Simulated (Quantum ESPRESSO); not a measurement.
MoRh under changes of volume

One of the cells (15.015 Å³/atom); the others are scaled copies at fixed shape and fractional positions:

```xyz
2
Lattice="2.7954 0.0000 0.0000 -1.3977 2.4209 0.0000 0.0000 0.0000 4.4374" Properties=species:S:1:pos:R:3 pbc="T T T"
Rh    0.0000    1.6139    0.0000
Mo    0.0000    0.0000    2.2187
```

The cell comes from a database or a generator and needn't be the stable form of this composition.

```yaml
Program: Quantum ESPRESSO 7.5
Functional: r2SCAN
Potentials_or_basis: SG15 PBE 1.2
Cutoff: 952 eV
Density_cutoff: 3810 eV
k_mesh: 7 × 7 × 4
Occupations: fermi-dirac, width 0.05 eV
Spin: no spin polarisation
```

```csv
volume (Å³/atom),energy over the lowest point (meV/atom),pressure (GPa)
14.114,9.00,8.1
14.414,0.00,1.6
14.715,2.54,-4.3
15.015,?,?
15.315,37.26,-14.0
15.616,67.32,-18.1
15.916,104.59,-21.7
```

Question: What does the run at 15.015 Å³/atom give?

Answer: Energy over the lowest point 15.33 meV/atom; pressure -9.4 GPa.

Worked out: A Birch-Murnaghan fit of order 3 (a polynomial in V^(-2/3)) to the other rows has its minimum at 14.49 Å³/atom with B0 = V·E''(V) = 288 GPa and B' = 4.7 at fixed shape and positions, which overstates the stiffness. It gives 15.34 meV/atom at 15.015 Å³/atom, against the run's 15.33, and -dE/dV = -9.4 GPa, against -9.4.

Energies are extrapolated to zero smearing.

Caveats: all runs use coarse meshes; the potentials were made for another functional, which shifts forces and pressure.

Cost: 7 timed runs behind this (r2SCAN single point; inputs of 2 atoms) took 2.7 to 4.1 min of wall time each (median 3.1 min), on 2 MPI ranks of Arm Neoverse V2. Launch command: `OMP_NUM_THREADS=1 mpirun -n 2 pw.x -nk 2 -in pw.in > pw.out`. The hosts were shared with other jobs, which can slow a run.
